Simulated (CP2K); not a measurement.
# AM1 run of BrF (bromine fluoride)

What is the energy change on altering one bond length of BrF (bromine fluoride) at AM1? 

Program for the calculation: CP2K 2026.2.

7 further runs of the same task are left out: 6 that didn't finish, 1 set aside as unsound or not needed.

**What was measured.**

From NIST CCCBDB, for the gas: dipole moment 1.42 D.

How close the calculation comes is told below.

### Step 1. The system as given

The species is BrF (2 atoms), meant as a singlet with charge 0. SMILES: `FBr`. Geometry: relaxed at PBE0-D4/def2-TZVP.

Bond lengths: F1–Br2 1.754 Å.

### Step 2. A single-point energy at AM1

molecule.inp reads:

```
&GLOBAL
 PROJECT_NAME molecule
 RUN_TYPE ENERGY
 PRINT_LEVEL MEDIUM
&END

&FORCE_EVAL
 METHOD Quickstep
 &DFT
  # Quickstep
  &QS
   METHOD AM1
   EPS_DEFAULT 1.0E-10
   &SE
    &COULOMB
     CUTOFF [angstrom] 50
     RC_RANGE [angstrom] 0
    &END
    &EXCHANGE
     CUTOFF [angstrom] 50
     RC_RANGE [angstrom] 0
    &END
   &END
  &END
  # isolated system
  &POISSON
   PERIODIC NONE
   POISSON_SOLVER ANALYTIC
  &END
  &SCF
   SCF_GUESS ATOMIC
   EPS_SCF 1.0E-06
   MAX_SCF 50
   &OT
    MINIMIZER DIIS
    PRECONDITIONER FULL_ALL
   &END
   &OUTER_SCF
    EPS_SCF 1.0E-06
    MAX_SCF 10
   &END
  &END
  &PRINT
   &MOMENTS
    PERIODIC F
    REFERENCE COM
    MAX_MOMENT 1
   &END
   &MO_CUBES
    NLUMO 3
    NHOMO -1
    WRITE_CUBE F
   &END
   &HIRSHFELD OFF
   &END
  &END
 &END
 &SUBSYS
  # box in angstrom
  &CELL
   ABC 10 10 11.8
   PERIODIC NONE
  &END
  &COORD
   F      0.000000     0.000000     0.023210
   Br     0.000000     0.000000     1.776730
  &END
  &TOPOLOGY
   &CENTER_COORDINATES
   &END
  &END
 &END
&END
```

Launch:

```sh
$ OMP_NUM_THREADS=1 cp2k.psmp -i molecule.inp > molecule.out 2>&1
```

What it wrote:

```text
CP2K| version string:                                       CP2K version 2026.2
[...]
 GLOBAL| Method name                                                        CP2K
[...]
 GLOBAL| Run type                                                         ENERGY
[...]
                             - Atoms:                                          2
[...]
                             - Spherical basis functions:                      8
[...]
 Number of electrons:                                                         14
[...]
     1 OT DIIS     0.15E+00    0.0     0.47580243       -29.5306585243 -2.95E+01
[...]
    15 OT DIIS     0.15E+00    0.0     0.00000001       -30.7550409346 -2.81E-11
  *** SCF run converged in    15 steps ***
  Core-core repulsion energy [eV]:                            363.56102713456744
  Core Hamiltonian energy [eV]:                             -1397.00512633987614
  Two-electron integral energy [eV]:                          393.11374962181225
  Electronic energy [eV]:                                   -1200.44825152896988
  Total energy [eV]:                                         -836.88722439440266
  Atomic reference energy [eV]:                               836.58349591967135
  Heat of formation [kcal/mol]:                                -7.00414557438825
[...]
 SE_DIPOLE| Moment [Debye]         -0.00000001      -0.00000002      -1.46937693
 SE_DIPOLE| Derivative [a.u.]       0.00000000       0.00000000       0.00000000
 *** WARNING in qs_scf_post_se.F:140 :: Printing of MO cube files not ***
 *** implemented for Semi-Empirical method.                           ***
 ENERGY| Total FORCE_EVAL ( QS ) energy [hartree]            -30.755040934559581
[...]
```

It took 0.28 s on 1 thread of Arm Neoverse V2, shared host.

### Step 3. The distorted shape at the same level

qs.inp reads:

```
&GLOBAL
   PROJECT qs
   RUN_TYPE ENERGY
   PRINT_LEVEL MEDIUM
&END GLOBAL
&FORCE_EVAL
   METHOD Quickstep
   &DFT
      &QS
         METHOD AM1
         EPS_DEFAULT 1.0E-10
         &SE
            &COULOMB
               CUTOFF [angstrom] 50
               RC_RANGE [angstrom] 0
            &END COULOMB
            &EXCHANGE
               CUTOFF [angstrom] 50
               RC_RANGE [angstrom] 0
            &END EXCHANGE
         &END SE
      &END QS
      &POISSON
         PERIODIC NONE
         POISSON_SOLVER ANALYTIC
      &END POISSON
      ! self-consistent field
      &SCF
         SCF_GUESS ATOMIC
         EPS_SCF 1.0E-06
         MAX_SCF 50
         &OT
            MINIMIZER DIIS
            PRECONDITIONER FULL_ALL
         &END OT
         &OUTER_SCF
            EPS_SCF 1.0E-06
            MAX_SCF 10
         &END OUTER_SCF
      &END SCF
      &PRINT
         &MOMENTS
            PERIODIC F
            REFERENCE COM
            MAX_MOMENT 1
         &END MOMENTS
         &MO_CUBES
            NLUMO 3
            NHOMO -1
            WRITE_CUBE F
         &END MO_CUBES
         &HIRSHFELD OFF
         &END HIRSHFELD
      &END PRINT
   &END DFT
   ! structure
   &SUBSYS
      ! vacuum box
      &CELL
         ABC 10 10 12.6
         PERIODIC NONE
      &END CELL
      &COORD
         F      0.000000     0.000000    -0.853570
         Br     0.000000     0.000000     1.776730
      &END COORD
      &TOPOLOGY
         &CENTER_COORDINATES
         &END CENTER_COORDINATES
      &END TOPOLOGY
   &END SUBSYS
&END FORCE_EVAL
```

Launch:

```sh
$ OMP_NUM_THREADS=1 cp2k.psmp -i qs.inp > qs.out 2>&1
```

What it wrote:

```text
CP2K| version string:                                       CP2K version 2026.2
[...]
 GLOBAL| Method name                                                        CP2K
[...]
 GLOBAL| Run type                                                         ENERGY
[...]
                             - Atoms:                                          2
[...]
                             - Spherical basis functions:                      8
[...]
 Number of electrons:                                                         14
[...]
     1 OT DIIS     0.15E+00    0.0     0.41254994       -29.7643016809 -2.98E+01
[...]
    19 OT DIIS     0.15E+00    0.0     0.00000011       -30.5941549737 -2.88E-11
  *** SCF run converged in    19 steps ***
  Core-core repulsion energy [eV]:                            254.28218743671067
  Core Hamiltonian energy [eV]:                             -1387.55572046962470
  Two-electron integral energy [eV]:                          601.52847655516848
  Electronic energy [eV]:                                   -1086.79148219204035
  Total energy [eV]:                                         -832.50929475532996
  Atomic reference energy [eV]:                               836.58349591967135
  Heat of formation [kcal/mol]:                                93.95331827097769
[...]
 SE_DIPOLE| Moment [Debye]         -0.00000001       0.00000000      -1.80412616
 SE_DIPOLE| Derivative [a.u.]       0.00000000       0.00000000       0.00000000
 *** WARNING in qs_scf_post_se.F:140 :: Printing of MO cube files not ***
 *** implemented for Semi-Empirical method.                           ***
 ENERGY| Total FORCE_EVAL ( QS ) energy [hartree]            -30.594154973663553
[...]
```

Run time: 0.3 s. Hardware: 1 thread of Arm Neoverse V2, shared host.

### Step 4. What came out

At AM1:

| quantity | value |
| --- | --- |
| first shape: total energy | -30.75504 Eh |
| first shape: dipole moment | 1.47 D |
| first shape: heat of formation | -7.0 kcal/mol |
| distorted shape: total energy | -30.59415 Eh |
| distorted shape: dipole moment | 1.80 D |
| distorted shape: heat of formation | 94.0 kcal/mol |
| energy change with the F1–Br2 bond stretched from 1.754 to 2.630 Å | 4.378 eV |

**Reading.** One bond (distorted shape) is far stretched, which a spin-restricted single reference describes badly. With the F1–Br2 bond stretched from 1.754 to 2.630 Å the energy rises by 4.38 eV (422 kJ/mol). The first shape isn't relaxed at this level, so the change isn't measured from a minimum. A restricted reference can't describe the breaking bond well at this length. The measured dipole moment is 1.42 D (NIST CCCBDB); the computed value is 0.05 D (3 %) too high.
